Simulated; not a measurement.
# F₂GeH₂OS: one molecule under many settings, part 2 of 2

Gaussian basis; the settings change from run to run. Earlier steps stand in the parts before.

## (7) r2SCAN/aug-pcseg-2

Set apart from the defaults: unrestricted orbitals, coordinates scaled by 0.96.

in.yaml

```yaml
crystal:
  periodic: [false, false, false]
  atoms:
    - {symbol: O, position_ang: [-0.970553, 0.271789, 0.974565]}
    - {symbol: Ge, position_ang: [0.269529, -0.328982, 0.022934]}
    - {symbol: F, position_ang: [1.393635, -1.129724, 0.921663]}
    - {symbol: F, position_ang: [-0.381596, -1.517702, -0.922700]}
    - {symbol: S, position_ang: [1.231994, 1.188583, -1.029499]}
    - {symbol: H, position_ang: [-1.602090, -0.370805, 1.178889]}
    - {symbol: H, position_ang: [0.117833, 1.821561, -1.189723]}
basis:
  gaussian: {orbitals: aug-pcseg-2}
magnetization: {spin_polarized: true, initial_magnetization: 0}
hamiltonian: {xc: {name: r2SCAN}}
output: {forces: true}
```

Launch:

```bash
dft run in.yaml --threads 4 --pin off --events-out ev --progress --plain --max-ram 10444MiB
```

The log of the run, cut to the lines that bear on the results:

```text
Functional definition: r2SCAN
  name "r2SCAN"
  cite "Furness, Kaplan, Ning, Perdew & Sun, J. Phys. Chem. Lett. 11, 8208 (2020) doi:10.1021/acs.jpclett.0c02405"
  cite "Furness, Kaplan, Ning, Perdew & Sun, J. Phys. Chem. Lett. 11, 9248 (2020) doi:10.1021/acs.jpclett.0c03077"
  parent r2scan
[...]
1470 factors; their error is unknown
[...]
mean field -74871.12515531 eV, -2751.4630999863 hartree, gradient 2.3e-5 eV, S^2 0.000000; 0 other end points of the search recorded, 0 dependent functions left out
[...]
reference -74871.12518783 eV, -2751.4631011813 hartree; 38, 38 occupied and 255, 255 virtual orbitals, 1470 factors
Total energy: -74871.12518783 eV, -2751.4631011813 hartree
Atom 0 at    -0.970553     0.271789     0.974565 Å, force    -0.502235     2.297872     1.015950 eV/Å
Atom 1 at     0.269529    -0.328982     0.022934 Å, force     0.461331     1.008621    -0.592677 eV/Å
Atom 2 at     1.393635    -1.129724     0.921663 Å, force     1.903732    -1.365201     1.530450 eV/Å
Atom 3 at    -0.381596    -1.517702    -0.922700 Å, force    -1.085047    -1.987146    -1.566013 eV/Å
Atom 4 at     1.231994     1.188583    -1.029499 Å, force     2.248885     0.617655    -0.767104 eV/Å
Atom 5 at    -1.602090    -0.370805     1.178889 Å, force    -1.662955    -1.408457     0.616694 eV/Å
Atom 6 at     0.117833     1.821561    -1.189723 Å, force    -1.363712     0.836656    -0.237299 eV/Å
Dipole moment:    -0.303966     0.227394    -0.039903 e Å
```

Wall time 15 s (4 threads of Arm Neoverse V2, shared host); peak memory 0.65 GiB.

Largest force 2.798 eV/Å, dipole 1.83 D, ⟨S²⟩ 0.000.

## (8) revPBE/aug-pcseg-2

Set apart from the defaults: coordinates scaled by 1.25.

in.yaml

```yaml
crystal:
  periodic: [false, false, false]
  atoms:
    - {symbol: O, position_ang: [-1.263741, 0.353892, 1.268964]}
    - {symbol: Ge, position_ang: [0.350949, -0.428362, 0.029861]}
    - {symbol: F, position_ang: [1.814628, -1.470995, 1.200083]}
    - {symbol: F, position_ang: [-0.496869, -1.976175, -1.201432]}
    - {symbol: S, position_ang: [1.604159, 1.547634, -1.340494]}
    - {symbol: H, position_ang: [-2.086054, -0.482819, 1.535012]}
    - {symbol: H, position_ang: [0.153428, 2.371824, -1.549119]}
basis:
  gaussian: {orbitals: aug-pcseg-2}
hamiltonian: {xc: {name: revPBE}}
output: {forces: true}
```

Launched as before.

The log of the run, cut to the lines that bear on the results:

```text
Functional definition: revPBE
  name "revPBE"
  cite "Zhang & Yang, Phys. Rev. Lett. 80, 890 (1998) doi:10.1103/PhysRevLett.80.890"
  cite "Perdew, Burke & Ernzerhof, Phys. Rev. Lett. 77, 3865 (1996) doi:10.1103/PhysRevLett.77.3865"
[...]
1470 factors; their error is unknown
[...]
mean field -74861.48192095 eV, -2751.1087176600 hartree, gradient 1.7e-5 eV, S^2 0.000000; 2 other end points of the search recorded, 0 dependent functions left out
[...]
reference -74861.48202201 eV, -2751.1087213740 hartree; 38, 38 occupied and 255, 255 virtual orbitals, 1470 factors
Total energy: -74861.48202201 eV, -2751.1087213740 hartree
Atom 0 at    -1.263741     0.353892     1.268964 Å, force    -1.102085    -4.135051    -0.542521 eV/Å
Atom 1 at     0.350949    -0.428362     0.029861 Å, force    -0.595641    -1.731470     0.726155 eV/Å
Atom 2 at     1.814628    -1.470995     1.200083 Å, force    -2.430108     1.781478    -1.960780 eV/Å
Atom 3 at    -0.496869    -1.976175    -1.201432 Å, force     1.395010     2.564591     1.996438 eV/Å
Atom 4 at     1.604159     1.547634    -1.340494 Å, force    -4.078326     0.134777     0.687522 eV/Å
Atom 5 at    -2.086054    -0.482819     1.535012 Å, force     3.748271     3.205693    -1.390077 eV/Å
Atom 6 at     0.153428     2.371824    -1.549119 Å, force     3.062880    -1.820018     0.483263 eV/Å
Dipole moment:    -0.286346     0.692529    -0.143563 e Å
```

Run time: 6 s. Hardware: 4 threads of Arm Neoverse V2, shared host; peak memory 0.5 GiB.

Largest force 5.124 eV/Å, dipole 3.66 D.

## (9) wPBEh/def2-TZVPP

This run has the search for lower states set to light.

in.yaml

```yaml
crystal:
  periodic: [false, false, false]
  atoms:
    - {symbol: O, position_ang: [-1.010993, 0.283114, 1.015171]}
    - {symbol: Ge, position_ang: [0.280760, -0.342690, 0.023889]}
    - {symbol: F, position_ang: [1.451703, -1.176796, 0.960066]}
    - {symbol: F, position_ang: [-0.397496, -1.580940, -0.961146]}
    - {symbol: S, position_ang: [1.283327, 1.238107, -1.072395]}
    - {symbol: H, position_ang: [-1.668844, -0.386255, 1.228010]}
    - {symbol: H, position_ang: [0.122743, 1.897459, -1.239295]}
basis:
  gaussian: {orbitals: def2-TZVPP}
hamiltonian: {xc: {name: wPBEh}}
scf: {lower_state_search: light}
output: {forces: true}
```

Same command.

The log of the run, cut to the lines that bear on the results:

```text
Functional definition: wPBEh
  name "wPBEh"
  cite "Heyd, Scuseria & Ernzerhof, J. Chem. Phys. 118, 8207 (2003) doi:10.1063/1.1564060"
  cite "Krukau, Vydrov, Izmaylov & Scuseria, J. Chem. Phys. 125, 224106 (2006) doi:10.1063/1.2404663"
  cite "Heyd & Scuseria, J. Chem. Phys. 120, 7274 (2004) doi:10.1063/1.1668634"
  cite "Ernzerhof & Perdew, J. Chem. Phys. 109, 3313 (1998) doi:10.1063/1.476928"
  cite "Perdew, Burke & Ernzerhof, Phys. Rev. Lett. 77, 3865 (1996) doi:10.1103/PhysRevLett.77.3865"
  parent pbe
[...]
1297 factors; their error is unknown
88 factors; integrals over basis functions are off by at most 4.7e-7 eV
[...]
mean field -74857.34850279 eV, -2750.9568173442 hartree, gradient 4.0e-5 eV, S^2 0.000000; 0 other end points of the search recorded, 0 dependent functions left out
[...]
reference -74857.34853236 eV, -2750.9568184310 hartree; 38, 38 occupied and 173, 173 virtual orbitals, 1297 factors
Total energy: -74857.34853236 eV, -2750.9568184310 hartree
Atom 0 at    -1.010993     0.283114     1.015171 Å, force    -0.103335    -0.066734     0.051586 eV/Å
Atom 1 at     0.280760    -0.342690     0.023889 Å, force     0.005928     0.031154    -0.020149 eV/Å
Atom 2 at     1.451703    -1.176796     0.960066 Å, force     0.033789    -0.026548     0.030007 eV/Å
Atom 3 at    -0.397496    -1.580940    -0.961146 Å, force    -0.016720    -0.040052    -0.029154 eV/Å
Atom 4 at     1.283327     1.238107    -1.072395 Å, force     0.001977     0.031839    -0.018093 eV/Å
Atom 5 at    -1.668844    -0.386255     1.228010 Å, force     0.061968     0.077076    -0.013972 eV/Å
Atom 6 at     0.122743     1.897459    -1.239295 Å, force     0.016393    -0.006735    -0.000224 eV/Å
Dipole moment:    -0.309042     0.290634    -0.060171 e Å
```

It took 3.8 s on 4 threads of Arm Neoverse V2, shared host; peak memory 0.65 GiB.

Largest force 0.133 eV/Å, dipole 2.06 D.

## (10) r2SCANh/STO-3G

This run has high accuracy.

in.yaml: that of step 9 with these lines changed.

```diff
@@ -11,5 +11,5 @@
 basis:
-  gaussian: {orbitals: def2-TZVPP}
-hamiltonian: {xc: {name: wPBEh}}
-scf: {lower_state_search: light}
+  gaussian: {orbitals: STO-3G}
+hamiltonian: {xc: {name: r2SCANh}}
+accuracy: high
 output: {forces: true}
```

The command is unchanged.

The log of the run, cut to the lines that bear on the results:

```text
Functional definition: r2SCANh
  name "r2SCANh"
  cite "Bursch, Neugebauer, Ehlert & Grimme, J. Chem. Phys. 156, 134105 (2022) doi:10.1063/5.0086040"
  cite "Furness, Kaplan, Ning, Perdew & Sun, J. Phys. Chem. Lett. 11, 8208 (2020) doi:10.1021/acs.jpclett.0c02405"
  cite "Furness, Kaplan, Ning, Perdew & Sun, J. Phys. Chem. Lett. 11, 9248 (2020) doi:10.1021/acs.jpclett.0c03077"
  parent r2scan
[...]
836 factors; integrals over basis functions are off by at most 2.6e-8 eV
[...]
mean field -73988.56390627 eV, -2719.0295723056 hartree, gradient 1.9e-8 eV, S^2 0.000000; 0 other end points of the search recorded, 0 dependent functions left out
[...]
reference -73988.56390661 eV, -2719.0295723180 hartree; 38, 38 occupied and 6, 6 virtual orbitals, 836 factors
Total energy: -73988.56390661 eV, -2719.0295723180 hartree
Atom 0 at    -1.010993     0.283114     1.015171 Å, force     2.671686     2.285368    -0.978667 eV/Å
Atom 1 at     0.280760    -0.342690     0.023889 Å, force    -0.617770    -0.884864     0.563485 eV/Å
Atom 2 at     1.451703    -1.176796     0.960066 Å, force    -0.562792     0.304580    -0.353711 eV/Å
Atom 3 at    -0.397496    -1.580940    -0.961146 Å, force     0.319027     0.460217     0.411624 eV/Å
Atom 4 at     1.283327     1.238107    -1.072395 Å, force     0.040242    -0.137452     0.127081 eV/Å
Atom 5 at    -1.668844    -0.386255     1.228010 Å, force    -1.639591    -2.307540     0.338636 eV/Å
Atom 6 at     0.122743     1.897459    -1.239295 Å, force    -0.210803     0.279691    -0.108448 eV/Å
Dipole moment:    -0.281342    -0.014888    -0.005133 e Å
```

Wall time 3 s (4 threads of Arm Neoverse V2, shared host).

Largest force 3.649 eV/Å, dipole 1.35 D.

## (11) All runs side by side

```
              level  charge  multiplicity               geometry  functions  energy (eV)   time
 B3LYP/ANO-RCC-VTZP       0             1                relaxed        195   -75506.305    8 s
    B2GP-PLYP/6-31G       0             1                 shaken         73   -74821.895  2.3 s
PBE-QIDH/def2-TZVPP       0             1  relaxed, point charge        211   -74844.367   11 s
     HF/aug-cc-pVTZ       0             1                relaxed        293   -74780.279   19 s
  SVWN5/aug-cc-pVTZ       1             2                relaxed        293   -74693.113   13 s
 r2SCAN/aug-pcseg-2       0             1                 scaled        293   -74871.125   15 s
 revPBE/aug-pcseg-2       0             1                 scaled        293   -74861.482    6 s
   wPBEh/def2-TZVPP       0             1                relaxed        211   -74857.349  3.8 s
     r2SCANh/STO-3G       0             1                relaxed         44   -73988.564    3 s
```

## (12) What came out

What follows sums up all 2 parts.

| quantity | value |
| --- | --- |
| runs | 9 |
| quickest | B2GP-PLYP/6-31G, 2.3 s |
| slowest | HF/aug-cc-pVTZ, 19 s |
| spread of total energies, same state and geometry | 1517.7 eV |
| dipole, same state and geometry | 1.35 to 2.06 D |

In words: HF/aug-cc-pVTZ took 8 times as long as B2GP-PLYP/6-31G. The jobs differ in tasks and options as well as level. Total energies at one charge and spin differ by 1518 eV between levels, so only differences within one level mean anything. Some of these runs are scalar-relativistic and others not, which shifts the totals of all-electron atoms past neon by several eV an atom and more; core potentials, where a basis has them, take the core out of the total altogether. At the PBE0-D4/def2-TZVP geometry and in the same state, the sound runs without point charges leave forces up to 3.65 eV/Å (r2SCANh/STO-3G), against 34.5 eV/Å where the atoms were moved.
